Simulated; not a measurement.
# Te: stress in a strained cell

Aim: deform Te (zz strain of +1 %) and compute stress, forces and field gradients with LAPW, PAW and all-electron datasets made for the crystal.

Method: DFT PBE, scalar-relativistic.

**1. The structure to begin with**

Symmetry: C2/m, No. 12, monoclinic system. Conventional cell: a = 8.468 Å, b = 4.742 Å, c = 3.959 Å, α = 90.00°, β = 91.89°, γ = 90.00°. Te (site symmetry m) has 6 Te at 2.99 to 3.25 Å as nearest neighbours. Around Te (site symmetry 2/m) lie 6 Te at 2.99 to 3.10 Å.

Cell or atoms stand a little off a more symmetric structure (R-3m at a tolerance of 0.3 Å), so results at this geometry aren't those of that ideal crystal.

Structure file:

```cif
data_structure
_symmetry_space_group_name_H-M 'P 1'
_symmetry_Int_Tables_number 1
_cell_length_a 4.8529
_cell_length_b 4.8529
_cell_length_c 3.9595
_cell_angle_alpha 91.647
_cell_angle_beta 91.647
_cell_angle_gamma 58.500
_cell_volume 79.46
loop_
_atom_site_label
_atom_site_type_symbol
_atom_site_fract_x
_atom_site_fract_y
_atom_site_fract_z
_atom_site_occupancy
Te1 Te 0.67600 0.67600 0.67500 1
Te2 Te 0.32400 0.32400 0.32500 1
Te3 Te 0.00000 0.00000 0.00000 1
```

Atoms are numbered in the order of the input: Te1, Te2, Te3.

**2. After the deformation**

Space group C2/m before, C2/m after.

**3. All-electron LAPW**

input.yaml

```yaml
crystal:
  lattice:
    - [4.2341, -2.3712, 0.0]
    - [4.2341, 2.3712, 0.0]
    - [-0.13045, 0.0, 3.9969235]
  atoms:
    - { symbol: Te, position: [0.676, 0.676, 0.675] }
    - { symbol: Te, position: [0.324, 0.324, 0.325] }
    - { symbol: Te, position: [0.0, 0.0, 0.0] }
kpoints:
  mp_grid: { grid: [8, 8, 8] }
  band_path:
    path:
      - [0.0, 0.0, 0.0]
      - [-0.3284903977, 0.3284903977, 0.0]
      - [-0.6715096023, -0.3284903977, 0.0]
      - [-0.5, -0.5, 0.0]
      - [0.0, 0.0, 0.0]
      - [-0.5, -0.5, 0.5]
      - [-0.6769313297, -0.3230686703, 0.5]
      - [-0.3230686703, 0.3230686703, 0.5]
      - [0.0, 0.0, 0.5]
    npoints: 5
scf:
  occupations: { method: fermi_dirac, width: 0.05 }
hamiltonian:
  xc: pbe
  pseudopotentials: { kind: all_electron, lapw: { basis_error: 0.001 } }
output:
  forces: true
  stress: true
  eigenvalues: true
```

Launch:

```bash
$ dft run input.yaml --threads 1 --pin off --max-ram 4096MiB --backend cpu --events-out ev --progress --plain --runs-dir out
```

Standard output:

```text
LAPW: plane waves up to 7.368 Å⁻¹, error target 1.0e-3 eV per atom; small_component_spin mean_spin; Te in spheres of 1.499 Å, 24 of its electrons in bands, Dirac shells []
Engine: dft
Pseudopotentials: kind: all_electron
Pseudopotential: Te, LAPW, valence charge 24, Koelling and Harmon's equation, gaussian nucleus
Functional definition: PBE
  parameter kappa = 0.804
  parameter beta = 0.06672455060314922
  exchange = pbe_x(kappa = kappa, mu = beta*pi^2/3)
  correlation = pbe_c(beta = beta)
Crystal: 3 atoms, lattice volume = 80.257 Å³
Basis set: ecut = 206.86202690259222 eV, 553 PW (Γ), exchange–correlation at level 2
Bands: 44, of which v1, the nominal top of the filled ones, is band 36 counted from 1 (35 counted from 0)
Symmetry: 4 space group operations
Space group: C2/m (ITA 12), of the structure as read, at distance tolerance 4.3e-5 Å
k-points: 150 of 512
Non-local potential: Te, projectors of the file, none
Initial density: superposition of atomic densities (chi_scale 0.1, normalization cell)
Initial wavefunctions: plane waves of lowest kinetic energy (no species holds an atomic orbital)
Functional: x = pbe(κ = 0.804, μ = 0.2195149727645171), c = pbe(β = 0.06672455060314922)
iter 1 solved again at ethr=4.60e-5 eV; its pass at ethr=1.00e-1 eV (dr2=3.31e-2 eV) is discarded
SCF iter   1: F=—  HF=-554652.446561 eV  |F-HF|=—  |Δ(HF+E_count)|=         —  Δρ=8.60e-3  dr2=3.31e-2  ethr=4.60e-5  ⟨swp⟩=3.1  Hψ=46633  notcnv=0
preconditioner: auto → Kerker (q_TF=auto, 2.679 Å⁻¹)  [metal: Δε(μ)=0.015 eV  Ē_g=11.039 eV  σ=0.050 eV  W_gap=0.07  n_scr=26 (ndim 8)  ℏωp=17.6 eV  f_vac=0.000  D(μ)=1.79/eV (n_scr^D=8)]
SCF iter   2: F=—  HF=-554652.445926 eV  |F-HF|=—  |Δ(HF+E_count)|=   6.35e-4  Δρ=5.60e-3  dr2=1.51e-2  ethr=4.60e-5  ⟨swp⟩=2.0  Hψ=19269  notcnv=0
SCF iter   3: F=—  HF=-554652.450645 eV  |F-HF|=—  |Δ(HF+E_count)|=   4.72e-3  Δρ=1.75e-3  dr2=1.81e-3  ethr=2.10e-5  ⟨swp⟩=2.0  Hψ=19293  notcnv=0
SCF iter   4: F=—  HF=-554652.451451 eV  |F-HF|=—  |Δ(HF+E_count)|=         —  Δρ=6.27e-4  dr2=3.03e-4  ethr=2.51e-6  ⟨swp⟩=2.0  Hψ=19264  notcnv=0
the basis was enlarged: its passes take 120.3 KiB over the memory plan, 1 of 1 planned eigensolver slots
iter 5 solved again at ethr=2.75e-8 eV; its pass at ethr=4.21e-7 eV (dr2=1.98e-5 eV) is discarded
SCF iter   5: F=—  HF=-554652.451538 eV  |F-HF|=—  |Δ(HF+E_count)|=   8.68e-5  Δρ=1.36e-4  dr2=1.98e-5  ethr=2.75e-8  ⟨swp⟩=2.0  Hψ=32964  notcnv=0
SCF iter   6: F=—  HF=-554652.451546 eV  |F-HF|=—  |Δ(HF+E_count)|=   7.77e-6  Δρ=5.74e-5  dr2=4.11e-6  ethr=2.75e-8  ⟨swp⟩=2.1  Hψ=19290  notcnv=0
SCF iter   7: F=—  HF=-554652.451547 eV  |F-HF|=—  |Δ(HF+E_count)|=   1.17e-6  Δρ=2.70e-5  dr2=1.08e-6  ethr=5.71e-9  ⟨swp⟩=2.4  Hψ=19353  notcnv=0
SCF iter   8: F=—  HF=-554652.451546 eV  |F-HF|=—  |Δ(HF+E_count)|=   2.47e-7  Δρ=1.18e-5  dr2=1.48e-7  ethr=1.50e-9  ⟨swp⟩=2.0  Hψ=19264  notcnv=0
SCF iter   9: F=-554652.451547 eV  HF=-554652.451547 eV  |F-HF|=5.82e-10  |Δ(HF+E_count)|=   2.69e-8  Δρ=3.83e-6  dr2=9.80e-9  ethr=2.06e-10  ⟨swp⟩=2.0  Hψ=19264  notcnv=0
SCF 1 converged in 9 iterations: F = -554652.451547 eV  dr2 = 9.80e-9
NSCF: frozen V_eff on 41 k-points
SCF converged after 9 iterations
Free energy (F): -554652.451547 eV
Harris-Foulkes:  -554652.451547 eV  (|F-HF|=5.82e-10)
Internal energy: -554652.437156 eV  (E = F + TS)
E sigma→0 (E₀):  -554652.444351 eV
Entropy (-TS):   -0.014390 eV (-4.797 meV/atom)
Fermi energy:    14.999453 eV
--- Per-component energies (eV) ---
  E_band       = -3093.267783
  E_kinetic    = 585777.060229
  E_xc         = -14375.993101
  E_electrostatic = -1126053.504285  (all electrons and nuclei)
  E_smearing   = -0.014390  (= −TS)
  E_closure    = 0.000000  (closes the sum)
  E_atoms      = -554643.707363  (free atoms, spherical and without spin; not in F)
  Σ components = -554652.451547   (vs F -554652.451547, Δ=0.00e0)
  Basis errors (estimates in eV, not in F): energy 3.7e-4 per atom: plane waves 3.3e-4 (1.8e-4 summed), levels above the bands 7.4e-71, relativity 4.2e-8, radial functions 3.8e-5, core shells 1.7e-9; eigenvalues (radial functions only) 1.3e-6; not estimated: angular momenta, meshes, grids; target (lapw.basis_error) 1.0e-3; muffin-tin radii Te 1.499 Å
--- Forces (eV/Å), atoms counted from 1 ---
  atom   1  Te    -0.43517777    -0.00000000    -0.20946867
  atom   2  Te     0.43517777     0.00000000     0.20946867
  atom   3  Te     0.00000000     0.00000000    -0.00000000
  max |Σ_I F_I| component: 2.78e-17 eV/Å
--- Stress (GPa, compression-positive) ---
        8.517640       0.000000       0.932708
        0.000000       8.586581       0.000000
        0.932708       0.000000       9.226940
  P = ⅓ Tr σ = 8.7771 GPa (87.771 kbar)
--- Band table (eV; the first three rows and the last of 150) ---
  k-point 0: bands = ["-145.0839", "-145.0462", "-145.0461", "-95.1765", "-95.1345", "-95.1202", "-95.1190", "-95.1082", "-95.1076", "-95.0638", "-95.0336", "-95.0333", "-22.5351", "-22.5246", "-22.4900", "-22.4831", "-22.4680", "-22.4560", "-22.4305", "-22.4064", "-22.4031", "-22.3963", "-22.3862", "-22.3855", "-22.3815", "-22.3725", "-22.3683", "0.2407", "5.4001", "5.4485", "10.3402", "10.6160", "11.1214", "11.1415", "12.7764", "13.0831", "16.4819", "17.8662", "18.2068", "20.7145", "21.0658", "22.2322", "22.3436", "22.5321"]
  k-point 1: bands = ["-145.0839", "-145.0462", "-145.0461", "-95.1765", "-95.1345", "-95.1202", "-95.1190", "-95.1082", "-95.1076", "-95.0638", "-95.0336", "-95.0333", "-22.5343", "-22.5237", "-22.4902", "-22.4842", "-22.4679", "-22.4579", "-22.4315", "-22.4067", "-22.4026", "-22.3986", "-22.3909", "-22.3821", "-22.3781", "-22.3696", "-22.3680", "0.3648", "4.7620", "5.9577", "10.3928", "10.6984", "11.2665", "11.2712", "12.0605", "13.7703", "15.8690", "17.1686", "17.5074", "19.8859", "20.6785", "20.9813", "22.7997", "23.2348"]
  k-point 2: bands = ["-145.0839", "-145.0462", "-145.0461", "-95.1765", "-95.1345", "-95.1202", "-95.1190", "-95.1082", "-95.1076", "-95.0638", "-95.0336", "-95.0333", "-22.5323", "-22.5212", "-22.4903", "-22.4864", "-22.4683", "-22.4631", "-22.4338", "-22.4081", "-22.4014", "-22.4008", "-22.3949", "-22.3793", "-22.3725", "-22.3677", "-22.3640", "0.7317", "3.9405", "6.4070", "10.5284", "10.9058", "11.5624", "11.6682", "11.7879", "13.8650", "14.6205", "15.8291", "16.1640", "19.0830", "19.4749", "20.6953", "24.8968", "25.0115"]
  k-point 149: bands = ["-145.0839", "-145.0462", "-145.0461", "-95.1765", "-95.1345", "-95.1202", "-95.1190", "-95.1080", "-95.1078", "-95.0638", "-95.0335", "-95.0334", "-22.5359", "-22.5273", "-22.4748", "-22.4736", "-22.4558", "-22.4515", "-22.4480", "-22.4145", "-22.4077", "-22.3993", "-22.3985", "-22.3873", "-22.3784", "-22.3685", "-22.3596", "2.9566", "3.4464", "3.7742", "8.1244", "11.0054", "11.0432", "11.1245", "11.2909", "16.5669", "16.6887", "17.2332", "17.6718", "21.8072", "22.2180", "22.2271", "22.2997", "23.6039"]
```

It took 52 s on 1 thread of Intel Xeon 6975P-C (Granite Rapids), shared host; peak memory 0.77 GiB.

Read from it: pressure 8.78 GPa; no gap; largest force 0.483 eV/Å.

**4. PAW on the default files**

input.yaml

```yaml
crystal:
  lattice:
    - [4.2341, -2.3712, 0.0]
    - [4.2341, 2.3712, 0.0]
    - [-0.13045, 0.0, 3.9969235]
  atoms:
    - { symbol: Te, position: [0.676, 0.676, 0.675] }
    - { symbol: Te, position: [0.324, 0.324, 0.325] }
    - { symbol: Te, position: [0.0, 0.0, 0.0] }
kpoints:
  mp_grid: { grid: [8, 8, 8] }
scf:
  occupations: { method: fermi_dirac, width: 0.05 }
hamiltonian:
  xc: pbe
  pseudopotentials: { kind: paw }
output:
  forces: true
  stress: true
  eigenvalues: true
  efg: { contact_densities: true }
  write_density: true
  write_potential: true
  elf: true
  volumetric_format: npy
```

Launch:

```bash
$ dft run input.yaml --threads 1 --pin off --max-ram 4096MiB --backend cpu --events-out ev --progress --plain --runs-dir out
```

Standard output:

```text
Te: output.efg is read without spin–orbit coupling, which moves field gradients at and beside such atoms by some per cent and up to a factor of two; PAW files take it under magnetization.noncollinear and magnetization.spin_orbit
Engine: dft
Pseudopotentials: kind: paw
Pseudopotential: Te, paw, valence charge 16, recommended cutoff 420 eV (normal)
Functional definition: PBE
  parameter kappa = 0.804
  parameter beta = 0.06672455060314922
  exchange = pbe_x(kappa = kappa, mu = beta*pi^2/3)
  correlation = pbe_c(beta = beta)
Crystal: 3 atoms, lattice volume = 80.257 Å³
Basis set: ecut = 420 eV, 1565 PW (Γ), exchange–correlation on 72×72×54 points (8 copies of the dense FFT grid, shifted against one another)
Bands: 29, of which v1, the nominal top of the filled ones, is band 24 counted from 1 (23 counted from 0)
Symmetry: 4 space group operations
Space group: C2/m (ITA 12), of the structure as read, at distance tolerance 4.3e-5 Å
k-points: 150 of 512
Non-local potential: Te, projectors of the file, l = 0: 2, l = 1: 2, l = 2: 2, l = 3: 2
PAW form: soft (Blöchl's): semilocal exchange-correlation on the pseudo side does not see the compensation charge
PAW one-centre angular grid: Te, 590 points (default); XC on 64 Gauss nodes
Initial density: superposition of atomic densities (neutral atoms: chi_scale 0, normalization atom), corrected by the library's trained network
Initial wavefunctions: pseudopotential atomic-orbital guess
Functional: x = pbe(κ = 0.804, μ = 0.2195149727645171), c = pbe(β = 0.06672455060314922)
SCF iter   1: F=—  HF=-20939.226516 eV  |F-HF|=—  |Δ(HF+E_count)|=         —  Δρ=1.63e-3  dr2=1.72e-3  ethr=1.77e-3  ⟨swp⟩=7.5  Hψ=20064  notcnv=0
preconditioner: auto → Kerker (q_TF=auto, 2.504 Å⁻¹)  [metal: Δε(μ)=0.016 eV  Ē_g=9.187 eV  σ=0.050 eV  W_gap=0.08  n_scr=20 (ndim 8)  ℏωp=17.6 eV  f_vac=0.000  D(μ)=1.78/eV (n_scr^D=8)]
SCF iter   2: F=—  HF=-20939.224818 eV  |F-HF|=—  |Δ(HF+E_count)|=   1.70e-3  Δρ=9.89e-4  dr2=6.40e-4  ethr=3.59e-6  ⟨swp⟩=2.0  Hψ=9189  notcnv=0  defer=4
SCF iter   3: F=—  HF=-20939.224857 eV  |F-HF|=—  |Δ(HF+E_count)|=   3.88e-5  Δρ=4.79e-4  dr2=1.79e-4  ethr=1.33e-6  ⟨swp⟩=2.0  Hψ=7933  notcnv=0  defer=4
SCF iter   4: F=—  HF=-20939.224872 eV  |F-HF|=—  |Δ(HF+E_count)|=   1.53e-5  Δρ=1.13e-4  dr2=8.06e-6  ethr=3.73e-7  ⟨swp⟩=2.0  Hψ=5679  notcnv=0  defer=4
SCF iter   5: F=—  HF=-20939.224850 eV  |F-HF|=—  |Δ(HF+E_count)|=   2.20e-5  Δρ=1.78e-5  dr2=3.88e-7  ethr=1.68e-8  ⟨swp⟩=2.0  Hψ=7939  notcnv=0  defer=4
SCF iter   6: F=—  HF=-20939.224850 eV  |F-HF|=—  |Δ(HF+E_count)|=   8.57e-8  Δρ=1.29e-5  dr2=9.14e-8  ethr=2.08e-10  ⟨swp⟩=11.7  Hψ=31116  notcnv=0
SCF iter   7: F=-20939.224850 eV  HF=-20939.224850 eV  |F-HF|=1.77e-8  |Δ(HF+E_count)|=   6.42e-8  Δρ=5.15e-6  dr2=1.35e-8  ethr=1.90e-10  ⟨swp⟩=8.5  Hψ=25562  notcnv=0
SCF 1 converged in 7 iterations: F = -20939.224850 eV  dr2 = 1.35e-8
SCF converged after 7 iterations
Free energy (F): -20939.224850 eV
Harris-Foulkes:  -20939.224850 eV  (|F-HF|=1.77e-8)
Internal energy: -20939.210453 eV  (E = F + TS)
E sigma→0 (E₀):  -20939.217652 eV
Entropy (-TS):   -0.014397 eV (-4.799 meV/atom)
Fermi energy:    12.455961 eV
--- Per-component energies (eV) ---
  E_band       = -633.113358
  E_kinetic    = 545.762385
  E_local      = -3006.178132  (includes V_loc(G=0)·N_el)
  E_nonlocal   = -931.240584
  E_hartree    = 2106.017301
  E_xc         = -375.356590
  E_vxc        = -315.731674  (∫ρ·V_xc dr)
  E_paw        = -13985.843295  (= ΣΔE_a)
  E_vpaw       = -1137.768035  (= ΣTr[D̂ρ^β])
  E_aug_tail   = -0.000567  (compensation charges beyond the density's cutoff)
  E_ewald      = -5292.370971
  E_smearing   = -0.014397  (= −TS)
  E_closure    = -0.000000  (closes the sum)
  Σ components = -20939.224850   (vs F -20939.224850, Δ=0.00e0)
--- Forces (eV/Å), atoms counted from 1 ---
  atom   1  Te    -0.43590706    -0.00000000    -0.20943143
  atom   2  Te     0.43590706     0.00000000     0.20943143
  atom   3  Te    -0.00000000     0.00000000     0.00000000
  max |Σ_I F_I| component: 5.55e-17 eV/Å
--- Stress (GPa, compression-positive) ---
        8.496580       0.000000       0.932728
        0.000000       8.566288       0.000000
        0.932728       0.000000       9.217051
  P = ⅓ Tr σ = 8.7600 GPa (87.600 kbar)
--- PAW observables at the nuclei: V_zz in 10²¹ V/m², potentials from the cell's mean, atoms counted from 1 ---
  atom   1  Te V_zz =   -28.557377   η = 0.1934   by run symmetry: allowed
            electrostatic potential = -8651.251760 V   contact ρ = 1468788.108455 e/Å³
  atom   2  Te V_zz =   -28.557377   η = 0.1934   by run symmetry: allowed
            electrostatic potential = -8651.251760 V   contact ρ = 1468788.108455 e/Å³
  atom   3  Te V_zz =   -32.354790   η = 0.6548   by run symmetry: allowed
            electrostatic potential = -8651.216347 V   contact ρ = 1468790.562494 e/Å³
--- Band table (eV; the first three rows and the last of 150) ---
  k-point 0: bands = ["-25.0816", "-25.0709", "-25.0355", "-25.0274", "-25.0146", "-25.0020", "-24.9722", "-24.9447", "-24.9351", "-24.9314", "-24.9231", "-24.9204", "-24.9197", "-24.9071", "-24.9017", "-2.3033", "2.8559", "2.9043", "7.7947", "8.0708", "8.5769", "8.5971", "10.2347", "10.5418", "13.9407", "15.3194", "15.6594", "18.1720", "18.5233"]
  k-point 1: bands = ["-25.0809", "-25.0700", "-25.0356", "-25.0285", "-25.0144", "-25.0037", "-24.9730", "-24.9446", "-24.9345", "-24.9343", "-24.9272", "-24.9169", "-24.9162", "-24.9049", "-24.9015", "-2.1792", "2.2177", "3.4136", "7.8473", "8.1532", "8.7221", "8.7268", "9.5188", "11.2290", "13.3278", "14.6226", "14.9611", "17.3435", "18.1357"]
  k-point 2: bands = ["-25.0791", "-25.0679", "-25.0357", "-25.0306", "-25.0148", "-25.0084", "-24.9748", "-24.9449", "-24.9377", "-24.9332", "-24.9313", "-24.9134", "-24.9107", "-24.9011", "-24.9004", "-1.8125", "1.3961", "3.8629", "7.9829", "8.3606", "9.0201", "9.1239", "9.2441", "11.3238", "12.0791", "13.2840", "13.6187", "16.5403", "16.9324"]
  k-point 149: bands = ["-25.0825", "-25.0749", "-25.0205", "-25.0204", "-24.9973", "-24.9967", "-24.9926", "-24.9480", "-24.9452", "-24.9347", "-24.9342", "-24.9257", "-24.9121", "-24.9020", "-24.8938", "0.4124", "0.9018", "1.2298", "5.5800", "8.4608", "8.4981", "8.5821", "8.7481", "14.0228", "14.1446", "14.6877", "15.1257", "19.2657", "19.6756"]
```

Wall time 14 s (1 thread of Intel Xeon 6975P-C (Granite Rapids), shared host); peak memory 0.6 GiB.

Result: pressure 8.76 GPa; no gap; largest force 0.484 eV/Å; Vzz Te1 -28.56 (η = 0.19), Te3 -32.4 (η = 0.65) (10²¹ V/m²).

The fields are shown in the conventional cell of this run's space group, carried over from its grid by interpolation.

Density in a lattice plane of the grid's cell (edges 8.47 and 4.00 Å, at 0.000 of the third edge), which holds Te.

Values in e/Å³, 6 rows by 12 columns:
```
 3.03  0.62  0.12  0.06  0.07  0.06  0.10  0.55  3.34  0.93  0.32  0.71
 0.24  0.15  0.08  0.15  0.22  0.14  0.17  1.47 15.99  3.20  0.27  0.18
 0.06  0.06  0.14  0.64  2.08  0.55  0.21  0.55  2.08  0.64  0.14  0.06
 0.24  0.18  0.27  3.20 15.99  1.47  0.17  0.14  0.22  0.15  0.08  0.15
 3.03  0.71  0.32  0.93  3.34  0.55  0.10  0.06  0.07  0.06  0.12  0.62
17.53  2.41  0.23  0.20  0.25  0.13  0.07  0.13  0.25  0.20  0.23  2.41
```
Columns run along the first of these edges and rows up along the second, over one cell in 12 and 6 even steps from the bottom left corner. Atoms in the plane (fractional): Te at (0.68, 0.68), Te at (0.32, 0.33), Te at (0.00, 0.00).

ELF in the same plane.

Ten even steps from '0' (0.01) to '9' (0.66):
```
026742223210168888887762
778720011101377412688887
998311367642576100477689
542115899995587200576334
100147765788588756774100
543367500278559999851124
998677400167524676311389
778888621477310111002787
026778888886101232224762
505655899952025999855650
```
Columns run along the first of these edges and rows up along the second, over one cell in 24 and 10 even steps from the bottom left corner. Atoms in the plane (fractional): Te at (0.68, 0.68), Te at (0.32, 0.33), Te at (0.00, 0.00).

Both are smooth fields of the valence electrons: close to the nuclei they are not physical.

Outside the cores ELF peaks at 0.66 beside Te, off the lines to its neighbours, 1.2 Å from Te.

[end of part 1 of 2]
